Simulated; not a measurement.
The system is EuSbO3.

```
CELL_PARAMETERS angstrom
4.21866 0.00000 0.00000
0.00000 4.21866 0.00000
0.00000 0.00000 4.21866
ATOMIC_POSITIONS crystal
Eu 0.00000 0.00000 0.00000
Sb 0.50000 0.50000 0.50000
O 0.00000 0.50000 0.50000
O 0.50000 0.00000 0.50000
O 0.50000 0.50000 0.00000
```

The cell comes from a database or a generator and needn't be the stable form of this composition.

| Property | Result |
| --- | --- |
| Program | unnamed code |
| Task | single point |
| Functional | PBE |
| Potentials or basis | built-in PAW |
| Cutoff | 420 eV (not typed: the program's choice for these potentials) |
| k mesh | 6 × 6 × 6 |
| Occupations | fermi-dirac, width 0.05 eV |
| Spin | collinear spin, ferromagnetic start |
| Starting moments | [7.0, 0.0, 0.0, 0.0, 0.0] μB |

On this cell: pressure 0.8 GPa; largest force zero by symmetry; net moment 6.86 μB per cell; site moments Eu +6.82; Sb -0.01; O -0.02 μB; band gap on the k mesh none (metal or under the smearing width).


```xyz
5
Lattice="4.2187 0.0000 0.0000 0.0000 4.2187 0.0000 0.0000 0.0000 4.2187" Properties=species:S:1:pos:R:3 pbc="T T T"
Eu    0.0167   -0.0067   -0.0071
Sb    2.1205    2.1247    2.1220
O    -0.0072    2.0976    2.1341
O     2.1023    0.0014    2.1178
O     2.1124    2.1218    0.0267
```

Problem. What changes?

Solution. The energy (extrapolated to zero smearing) moves by +0.5 meV/atom; pressure 0.9 GPa; largest force 0.179 eV/Å; net moment 6.86 μB per cell; site moments Eu +6.81; Sb -0.01; O -0.02 μB; band gap on the k mesh none (metal or under the smearing width).

Forces on the atoms (eV/Å):
```
Eu   0.030  0.038 -0.006
Sb  -0.096 -0.150  0.022
O    0.106  0.035  0.041
O   -0.017  0.054  0.050
O   -0.023  0.022 -0.107
```

Caveats: spin-orbit coupling is left out, which moves the levels of the heavy elements; a cell with one magnetic atom can't hold antiferromagnetic order, which such compounds often take; without U or exact exchange the f levels are misplaced, which can shift volumes.

Timing: of two timed runs behind this (PBE single point; inputs of 5 atoms), the shorter took 6.7 s of wall time and the longer 60 s, on 2 threads of Arm Neoverse V1. Launch command: `dft run input.yaml --threads 2 --pin off --max-ram 5120MiB --backend cpu --events-out ev --progress --plain --runs-dir out`. The hosts were shared with other jobs. The program was a development build.
